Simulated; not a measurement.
**Ti3S4: one candidate structure**

Aim: relax Ti3S4 from this start, structure listed in a database for this formula (P-3m1, No. 164), and see where it ends.

Computed with an electronic-structure code (DFT PBE, scalar-relativistic, plane waves, PAW, unless a step's input says otherwise).

### 1 The starting structure

It takes space group P-3m1 (No. 164, trigonal). The conventional cell has a = 3.406 Å, b = 3.406 Å, c = 12.086 Å, α = 90.00°, β = 90.00°, γ = 120.00°. Ti (site symmetry 3m) has 6 S at 2.42 to 2.53 Å as nearest neighbours. Ti (site symmetry -3m) is surrounded by 6 S at 2.47 Å. Around S (site symmetry 3m) lie 3 Ti at 2.42 Å. S (site symmetry 3m) is surrounded by 6 Ti at 2.47 to 2.53 Å.

Structure file:

```
Ti S
1.0
     3.40643    0.00000    0.00000
    -1.70321    2.95005    0.00000
     0.00000    0.00000   12.08577
Ti S
3 4
Direct
  0.33333 0.66667 0.24448
  0.66667 0.33333 0.75552
  0.00000 0.00000 0.50000
  0.33333 0.66667 0.87256
  0.66667 0.33333 0.12744
  0.66667 0.33333 0.37634
  0.33333 0.66667 0.62365
```

### 2 Quick check of gap, pressure and forces

The input, input.yaml:

```yaml
crystal:
  lattice:
    - [3.4064278405, 0.0, 0.0]
    - [-1.7032139203, 2.950053046, 0.0]
    - [0.0, 0.0, 12.08577]
  atoms:
    - { symbol: Ti, position: [0.33333333, 0.66666667, 0.244483], spin: 1.0 }
    - { symbol: Ti, position: [0.66666667, 0.33333333, 0.755517], spin: 1.0 }
    - { symbol: Ti, position: [0.0, 0.0, 0.5], spin: 1.0 }
    - { symbol: S, position: [0.33333333, 0.66666667, 0.872556] }
    - { symbol: S, position: [0.66666667, 0.33333333, 0.127444] }
    - { symbol: S, position: [0.66666667, 0.33333333, 0.376345] }
    - { symbol: S, position: [0.33333333, 0.66666667, 0.623655] }
basis:
  ecutwfc: 420
kpoints:
  mp_grid: { grid: [6, 6, 2] }
hamiltonian:
  xc: pbe
scf:
  occupations: { method: gaussian, width: 0.1 }
  lower_state_search: "off"
output:
  forces: true
  stress: true
  eigenvalues: true
  populations: true
magnetization:
  spin_polarized: true
```

Started as:

```console
dft run input.yaml --threads 1 --pin off --max-ram 2560MiB --backend cpu --events-out ev --progress --plain --runs-dir out
```

The program printed (excerpt; [...] marks lines left out):

```text
Warning: RAYON_NUM_THREADS=1 ignored (pool sized by the plan → 1); use --threads N
[...]
Pseudopotentials: kind: paw
Pseudopotential: Ti, paw, valence charge 12, recommended cutoff 420 eV (normal), Ti.paw
Pseudopotential: S, paw, valence charge 6, recommended cutoff 420 eV (normal), S.paw
Functional definition: PBE
[...]
Crystal: 7 atoms, lattice volume = 121.452 Å³
Basis set: ecut = 420 eV, 2381 PW (Γ), exchange–correlation on 48×48×162 points (8 copies of the dense FFT grid, shifted against one another)
Bands: 39, of which v1, the nominal top of the filled ones, is band 30 counted from 1 (29 counted from 0)
Symmetry: 12 space group operations
Space group: P-3m1 (ITA 164), of the structure as read, at distance tolerance 5.0e-5 Å
Magnetic group: BNS 164.85 (UNI 1315), of the structure as read, at distance tolerance 5.0e-5 Å
k-points: 14 of 72
[...]
WARN: the starting moments were not kept: the SCF closed with an absolute magnetisation of 1.0e-5 μB, where they sum to 3 μB in size (3 sites). That is at most 0.1 of that sum. Measured as dr2_m measures the in/out step, that magnetisation stands 1.7e-11 eV from none, at or under the [...]
  atom   2  Ti    -0.00000000    -0.00000000    -0.09865375
  atom   3  Ti    -0.00000000     0.00000000     0.00000000
  atom   4  S     -0.00000000     0.00000000    -0.05480500
  atom   5  S      0.00000000    -0.00000000     0.05480500
  atom   6  S     -0.00000000     0.00000000     0.03436191
  atom   7  S     -0.00000000     0.00000000    -0.03436191
[...]
--- Stress (GPa, compression-positive) ---
       -0.032858      -0.000000       0.000000
       -0.000000      -0.032858       0.000000
        0.000000       0.000000       0.001829
  P = ⅓ Tr σ = -0.0213 GPa (-0.213 kbar)
--- Band table (eV; the first three rows and the last of 28) ---
[...]
--- Löwdin populations: 7 sites ---
  site symbol       q [e]    m [muB]
     0     Ti     11.4137    -0.0000
     1     Ti     11.4137    -0.0000
     2     Ti     11.5001     0.0000
     3      S      6.2522     0.0000
     4      S      6.2522     0.0000
     5      S      6.3327     0.0000
     6      S      6.3327     0.0000
  spilling = 0.008381 (of n_electrons = 60.000000)
```

Run time: 19 s. Hardware: 1 thread of Arm Neoverse V1, shared host; peak memory 0.42 GiB.

Site by site:

| atom | Löwdin electrons |
| --- | --- |
| Ti1 | 11.41 |
| Ti2 | 11.41 |
| Ti3 | 11.50 |
| S4 | 6.25 |
| S5 | 6.25 |
| S6 | 6.33 |
| S7 | 6.33 |

The Löwdin counts miss 0.50 of the 60 electrons, which the atomic orbitals do not span, so they are no charges.

The probe gives pressure 0.0 GPa, largest force 0.10 eV/Å, gap on this mesh none (metal). By this gap the next run takes a mesh of 12×12×4.

(Continued in part 2 of 3.)
